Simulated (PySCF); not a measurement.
**CrH4O with other numerical set-ups**

Which parts of the numerical set-up matter for CrH4O? Each run edits the base script.

Method: each script names its method and basis; program: PySCF 2.14.0.

1 further run of the same task is left out (it didn't finish).

## Step 1: Where the work starts

CrH4O: 6 atoms, charge 0, spin multiplicity 1.

Bond lengths: Cr1–O2 1.514 Å, Cr1–H3 1.551 Å, Cr1–H4 1.695 Å, Cr1–H5 1.653 Å, Cr1–H6 1.588 Å. Angles: O2–Cr1–H3 104.4°, O2–Cr1–H4 107.5°, O2–Cr1–H5 106.7°, O2–Cr1–H6 112.2°, H3–Cr1–H4 96.5°, H3–Cr1–H5 67.0°, H3–Cr1–H6 79.4°, H4–Cr1–H5 30.4°, H4–Cr1–H6 139.9°, H5–Cr1–H6 133.6°.

## Step 2: Base script

Input file input.py:

```python
from pyscf import gto, dft

mol = gto.M(
    atom='Cr 0.0788 0.296 -0.0518; O -0.4495 -1.1116 0.1279; H 0.7886 0.6158 1.2892; H 1.485 0.1954 -0.9934; H 1.7244 0.1766 -0.1474; H -0.9072 1.3876 0.5462',
    basis='6-31g',
    charge=0,
    spin=0,
    verbose=4,
)
mf = dft.RKS(mol, xc='olyp')
mf = mf.density_fit(auxbasis='def2-universal-jkfit')
mf.kernel()
mf.dip_moment()
print('orbital energies (hartree):', mf.mo_energy[..., max(0, mol.nelec[1]-3):mol.nelec[0]+3].round(4))
```

Command:

```bash
> OMP_NUM_THREADS=1 python input.py
```

The log of this run is left out.

Base result: E(SCF) = -1122.057960 Eh, μ = 2.75 D.

## Step 3: Jorge-dzp

Variant 1 changes basis set: 6-31g → jorge-dzp.

input.py: that of step 2 with these lines changed.

```diff
@@ -4,3 +4,3 @@
     atom='Cr 0.0788 0.296 -0.0518; O -0.4495 -1.1116 0.1279; H 0.7886 0.6158 1.2892; H 1.485 0.1954 -0.9934; H 1.7244 0.1766 -0.1474; H -0.9072 1.3876 0.5462',
-    basis='6-31g',
+    basis='jorge-dzp',
     charge=0,
```

Command:

```bash
> OMP_NUM_THREADS=1 python input.py
```

The program printed (excerpt; [...] marks lines left out):

```text
[lines on the frontier levels of each cycle are left out]
PySCF version 2.14.0

[INPUT] verbose = 4
[INPUT] num. atoms = 6
[INPUT] num. electrons = 36
[INPUT] charge = 0
[INPUT] spin (= nelec alpha-beta = 2S) = 0
[INPUT] symmetry False subgroup None
[INPUT] Mole.unit = angstrom
[INPUT] Symbol           X                Y                Z      unit          X                Y                Z       unit  Magmom
[INPUT]  1 Cr     0.078800000000   0.296000000000  -0.051800000000 AA    0.148910418616   0.559358932871  -0.097887813252 Bohr   0.0
[INPUT]  2 O     -0.449500000000  -1.111600000000   0.127900000000 AA   -0.849431892992  -2.100619560067   0.241695971332 Bohr   0.0
[INPUT]  3 H      0.788600000000   0.615800000000   1.289200000000 AA    1.490238021832   1.163693347507   2.436234919789 Bohr   0.0
[INPUT]  4 H      1.485000000000   0.195400000000  -0.993400000000 AA    2.806243294979   0.369252484740  -1.877253932143 Bohr   0.0
[INPUT]  5 H      1.724400000000   0.176600000000  -0.147400000000 AA    3.258643729200   0.333725633598  -0.278545630761 Bohr   0.0
[INPUT]  6 H     -0.907200000000   1.387600000000   0.546200000000 AA   -1.714359540205   2.622183970446   1.032168409237 Bohr   0.0

nuclear repulsion = 106.889379061507
number of shells = 36
number of NR pGTOs = 140
number of NR cGTOs = 78
basis = jorge-dzp
ecp = {}

******** <class 'pyscf.df.df_jk.DFRKS'> ********
method = DFRKS
initial guess = minao
damping factor = 0
level_shift factor = 0
DIIS = <class 'pyscf.scf.diis.CDIIS'>
diis_start_cycle = 1
diis_space = 8
diis_damp = 0
SCF conv_tol = 1e-09
SCF conv_tol_grad = None
SCF max_cycles = 50
direct_scf = False
XC library pyscf.dft.libxc version 7.0.0
    S. Lehtola, C. Steigemann, M. J.T. Oliveira, and M. A.L. Marques.,  SoftwareX 7, 1–5 (2018)
XC functionals = olyp
    N. C. Handy and A. J. Cohen.,  Mol. Phys. 99, 403 (2001)
    C. Lee, W. Yang, and R. G. Parr.,  Phys. Rev. B 37, 785 (1988)
    B. Miehlich, A. Savin, H. Stoll, and H. Preuss.,  Chem. Phys. Lett. 157, 200 (1989)
radial grids:
    Treutler-Ahlrichs [JCP 102, 346 (1995); DOI:10.1063/1.469408] (M4) radial grids

becke partition: Becke, JCP 88, 2547 (1988); DOI:10.1063/1.454033
pruning grids: <function nwchem_prune>
grids dens level: 3
symmetrized grids: False
atomic radii adjust function: <function treutler_atomic_radii_adjust>
small_rho_cutoff = 0
Set gradient conv threshold to 3.16228e-05
Initial guess from minao.
tot grids = 74224
init E= -1121.7194613347
cycle= 1 E= -1121.53510169836  delta_E= 0.184  |g|=    2  |ddm|=  3.1
cycle= 2 E= -1117.23671681161  delta_E=  4.3  |g|= 4.38  |ddm|= 10.6
cycle= 3 E= -1119.72788355649  delta_E= -2.49  |g|= 4.08  |ddm|= 10.5
cycle= 4 E= -1121.25867226992  delta_E= -1.53  |g|= 2.65  |ddm|= 0.749
cycle= 5 E= -1120.58916080221  delta_E= 0.67  |g|= 3.42  |ddm|= 0.489
cycle= 6 E= -1120.60327133602  delta_E= -0.0141  |g|=  3.4  |ddm|= 0.0117
cycle= 7 E= -1122.19787336849  delta_E= -1.59  |g|= 0.177  |ddm|= 1.39
cycle= 8 E= -1122.20089664446  delta_E= -0.00302  |g|= 0.15  |ddm|= 0.272
cycle= 9 E= -1122.20428113269  delta_E= -0.00338  |g|= 0.0674  |ddm|= 0.126
cycle= 10 E= -1122.20466126922  delta_E= -0.00038  |g|= 0.0457  |ddm|= 0.0661
cycle= 11 E= -1122.20497352966  delta_E= -0.000312  |g|= 0.00725  |ddm|= 0.0247
cycle= 12 E= -1122.20498430428  delta_E= -1.08e-05  |g|= 0.000687  |ddm|= 0.0104
cycle= 13 E= -1122.20498438762  delta_E= -8.33e-08  |g|= 0.000103  |ddm|= 0.000595
cycle= 14 E= -1122.20498438932  delta_E= -1.7e-09  |g|= 3e-05  |ddm|= 0.000136
cycle= 15 E= -1122.20498438957  delta_E= -2.52e-10  |g|= 1.01e-05  |ddm|= 6.31e-05
Extra cycle  E= -1122.20498438857  delta_E= 9.95e-10  |g|= 8.28e-05  |ddm|= 5.16e-05
converged SCF energy = -1122.20498438857
Dipole moment(X, Y, Z, Debye):  1.12305,  1.00146, -2.34136
orbital energies (hartree): [-0.2814 -0.2576 -0.1856 -0.1423 -0.0993 -0.0805]
```

Run time: 12 s. Hardware: 1 thread of Arm Neoverse N1, shared host; peak memory 0.32 GiB.

Outcome: E(SCF) = -1122.204984 Eh (-4.0007 eV from the base), 15 cycles, μ = 2.78 D.

## Step 4: Ano-rcc-vdzp (X2C on)

Variant 2 changes basis set: 6-31g → ano-rcc-vdzp; spin-free X2C: off → on.

input.py: that of step 2 with these lines changed.

```diff
@@ -4,3 +4,3 @@
     atom='Cr 0.0788 0.296 -0.0518; O -0.4495 -1.1116 0.1279; H 0.7886 0.6158 1.2892; H 1.485 0.1954 -0.9934; H 1.7244 0.1766 -0.1474; H -0.9072 1.3876 0.5462',
-    basis='6-31g',
+    basis='ano-rcc-vdzp',
     charge=0,
@@ -10,2 +10,3 @@
 mf = dft.RKS(mol, xc='olyp')
+mf = mf.sfx2c1e()
 mf = mf.density_fit(auxbasis='def2-universal-jkfit')
```

Command:

```bash
> OMP_NUM_THREADS=1 python input.py
```

The program printed (excerpt; [...] marks lines left out):

```text
[lines on the frontier levels of each cycle are left out]
[... 18 set-up lines left out, the same as in an earlier log ...]
number of shells = 15
number of NR pGTOs = 299
number of NR cGTOs = 68
basis = ano-rcc-vdzp
[... 2 set-up lines left out, the same as in an earlier log ...]
******** <class 'pyscf.df.df_jk.DFsfX2C1eRKS'> ********
method = DFsfX2C1eRKS
[... 27 set-up lines left out, the same as in an earlier log ...]
******** <class 'pyscf.x2c.sfx2c1e.SpinFreeX2CHelper'> ********
approx = 1e
xuncontract = 1
[... 3 set-up lines left out, the same as in an earlier log ...]
init E= -1128.55444284872
cycle= 1 E= -1127.79183387201  delta_E= 0.763  |g|= 2.45  |ddm|= 3.63
cycle= 2 E= -1123.08805745279  delta_E=  4.7  |g|= 4.86  |ddm|= 17.4
cycle= 3 E= -1126.26801609866  delta_E= -3.18  |g|= 4.19  |ddm|= 17.4
cycle= 4 E= -1126.70647002052  delta_E= -0.438  |g|= 3.83  |ddm|= 0.22
cycle= 5 E= -1125.66262130515  delta_E= 1.04  |g|= 4.63  |ddm|= 0.706
cycle= 6 E= -1125.67278867484  delta_E= -0.0102  |g|= 4.69  |ddm|= 0.402
cycle= 7 E= -1127.61931724975  delta_E= -1.95  |g|=  2.8  |ddm|= 1.02
cycle= 8 E= -1128.56122069767  delta_E= -0.942  |g|= 0.744  |ddm|= 1.22
cycle= 9 E= -1128.63275851729  delta_E= -0.0715  |g|= 0.21  |ddm|= 0.851
cycle= 10 E= -1128.64121247339  delta_E= -0.00845  |g|= 0.102  |ddm|= 0.367
cycle= 11 E= -1128.64348282378  delta_E= -0.00227  |g|= 0.0253  |ddm|= 0.138
cycle= 12 E= -1128.64358831253  delta_E= -0.000105  |g|= 0.00586  |ddm|= 0.0326
cycle= 13 E= -1128.64359557857  delta_E= -7.27e-06  |g|= 0.00184  |ddm|= 0.0138
cycle= 14 E= -1128.64359609069  delta_E= -5.12e-07  |g|= 0.000615  |ddm|= 0.00233
cycle= 15 E= -1128.64359614579  delta_E= -5.51e-08  |g|= 4.62e-05  |ddm|= 0.000485
cycle= 16 E= -1128.6435961461  delta_E= -3.09e-10  |g|= 1.43e-05  |ddm|= 4.7e-05
Extra cycle  E= -1128.64359614421  delta_E= 1.89e-09  |g|= 0.000118  |ddm|= 9.73e-05
converged SCF energy = -1128.64359614421
Dipole moment(X, Y, Z, Debye):  1.16815,  1.04389, -2.17657
orbital energies (hartree): [-0.2914 -0.2664 -0.1934 -0.1519 -0.1077 -0.099 ]
```

Run time: 23 s. Hardware: 1 thread of Arm Neoverse N1, shared host.

This run: E(SCF) = -1128.643596 Eh, μ = 2.68 D.

## Step 5: Integration grid 4

Variant 3 changes integration grid: default → 4.

input.py: that of step 2 with these lines changed.

```diff
@@ -11,2 +11,3 @@
 mf = mf.density_fit(auxbasis='def2-universal-jkfit')
+mf.grids.level = 4
 mf.kernel()
```

Command:

```bash
> OMP_NUM_THREADS=1 python input.py
```

The program printed (excerpt; [...] marks lines left out):

```text
[lines on the frontier levels of each cycle are left out]
[... 18 set-up lines left out, the same as in an earlier log ...]
number of shells = 24
number of NR pGTOs = 128
number of NR cGTOs = 44
basis = 6-31g
[... 26 set-up lines left out, the same as in an earlier log ...]
grids dens level: 4
[... 5 set-up lines left out, the same as in an earlier log ...]
tot grids = 121824
init E= -1121.88626555204
cycle= 1 E= -1121.3634029766  delta_E= 0.523  |g|=  1.9  |ddm|= 2.66
cycle= 2 E= -1117.37623968801  delta_E= 3.99  |g|= 3.21  |ddm|= 6.66
cycle= 3 E= -1116.49152359916  delta_E= 0.885  |g|= 5.78  |ddm|=    7
cycle= 4 E= -1115.72522745953  delta_E= 0.766  |g|= 5.84  |ddm|= 0.322
cycle= 5 E= -1119.33684245105  delta_E= -3.61  |g|=  4.3  |ddm|= 0.906
cycle= 6 E= -1121.31265824582  delta_E= -1.98  |g|= 2.16  |ddm|= 1.07
cycle= 7 E= -1121.48237641646  delta_E= -0.17  |g|= 1.88  |ddm|= 0.141
cycle= 8 E= -1122.00331439336  delta_E= -0.521  |g|= 0.53  |ddm|= 0.98
cycle= 9 E= -1122.0362008553  delta_E= -0.0329  |g|= 0.324  |ddm|=  0.6
cycle= 10 E= -1122.05758082857  delta_E= -0.0214  |g|= 0.0392  |ddm|= 0.421
cycle= 11 E= -1122.0577328159  delta_E= -0.000152  |g|= 0.0342  |ddm|= 0.0486
cycle= 12 E= -1122.05795640119  delta_E= -0.000224  |g|= 0.00217  |ddm|= 0.0218
cycle= 13 E= -1122.05795740632  delta_E= -1.01e-06  |g|= 0.000648  |ddm|= 0.00335
cycle= 14 E= -1122.05795747856  delta_E= -7.22e-08  |g|= 0.00027  |ddm|= 0.00121
cycle= 15 E= -1122.05795749772  delta_E= -1.92e-08  |g|= 3.52e-05  |ddm|= 0.000414
cycle= 16 E= -1122.05795749797  delta_E= -2.51e-10  |g|= 6.15e-06  |ddm|= 2.5e-05
Extra cycle  E= -1122.05795749766  delta_E= 3.13e-10  |g|= 4.3e-05  |ddm|= 2.2e-05
converged SCF energy = -1122.05795749766
Dipole moment(X, Y, Z, Debye):  0.98630,  1.05570, -2.33918
orbital energies (hartree): [-0.2879 -0.2645 -0.186  -0.148  -0.1045 -0.0947]
```

Wall time 11 s (1 thread of Arm Neoverse N1, shared host).

Result: E(SCF) = -1122.057957 Eh (+0.0001 eV from the base), μ = 2.75 D.

## Step 6: Side by side

| run | E(SCF) (hartree) | from base (eV) | cycles | gap (eV) | SCF dipole (D) | functions |
| --- | --- | --- | --- | --- | --- | --- |
| base | -1122.057960 | 0 | 16 | 1.03 | 2.75 | 44 |
| jorge-dzp | -1122.204984 | -4.0007 | 15 | 1.18 | 2.78 | 78 |
| ano-rcc-vdzp (X2C on) | -1128.643596 | not comparable | 16 | 1.13 | 2.68 | 68 |
| integration grid 4 | -1122.057957 | +0.0001 | 16 | 1.03 | 2.75 | 44 |

Wall time on 1 thread of Arm Neoverse N1, shared host, start-up included: base 7.9 s; jorge-dzp 12 s; ano-rcc-vdzp (X2C on) 23 s; integration grid 4 11 s.

**Reading.** With integration grid 4 the SCF ends at the base energy. jorge-dzp (78 functions) gives an energy 4.00 eV lower than 6-31g (44).
